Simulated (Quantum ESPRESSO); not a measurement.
## Al2Pd: single point with PBEsol

The system is Al2Pd.

```
Pd Al
1.0
     0.00000    2.94954    2.94954
     2.94954    0.00000    2.94954
     2.94954    2.94954    0.00000
Pd Al
1 2
Direct
  0.00000 0.00000 0.00000
  0.75000 0.75000 0.75000
  0.25000 0.25000 0.25000
```

The cell comes from a database or a generator and needn't be the stable form of this composition.

- Program: Quantum ESPRESSO 7.5
- Task: single point
- Functional: PBEsol
- Potentials or basis: GBRV 1.5 PBEsol
- Cutoff: 612 eV
- Density cutoff: 4898 eV
- k mesh: 8 × 8 × 8
- Occupations: fermi-dirac, width 0.05 eV
- Spin: no spin polarisation
- Mixing beta: 0.5
- Most SCF iterations: 120
- SCF threshold: 6e-10 Ry

```json
{"Pressure": "-0.8 GPa", "Band gap on the k mesh": "none (metal or under the smearing width)"}
```

Levels at points of the mesh, in eV from the Fermi level:
```csv
k point,band 8,band 9,band 10,band 11,band 12,band 13,band 14,band 15
"(0.00, 0.00, 0.00)",-3.71,-3.71,3.15,4.03,4.03,4.03,4.54,4.54
"(0.00, 0.00, -0.50)",-3.55,-3.55,-3.37,1.22,1.22,3.88,4.39,4.39
"(0.00, -0.50, 0.00)",-3.55,-3.55,-3.37,1.22,1.22,3.88,4.39,4.39
"(0.00, -0.50, -0.50)",-3.81,-3.34,-2.79,-1.46,-1.46,2.17,3.13,8.44
```

It took 23 s on 2 MPI ranks on Arm Neoverse V2, with other jobs on the host, peak memory 0.3 GiB a rank.
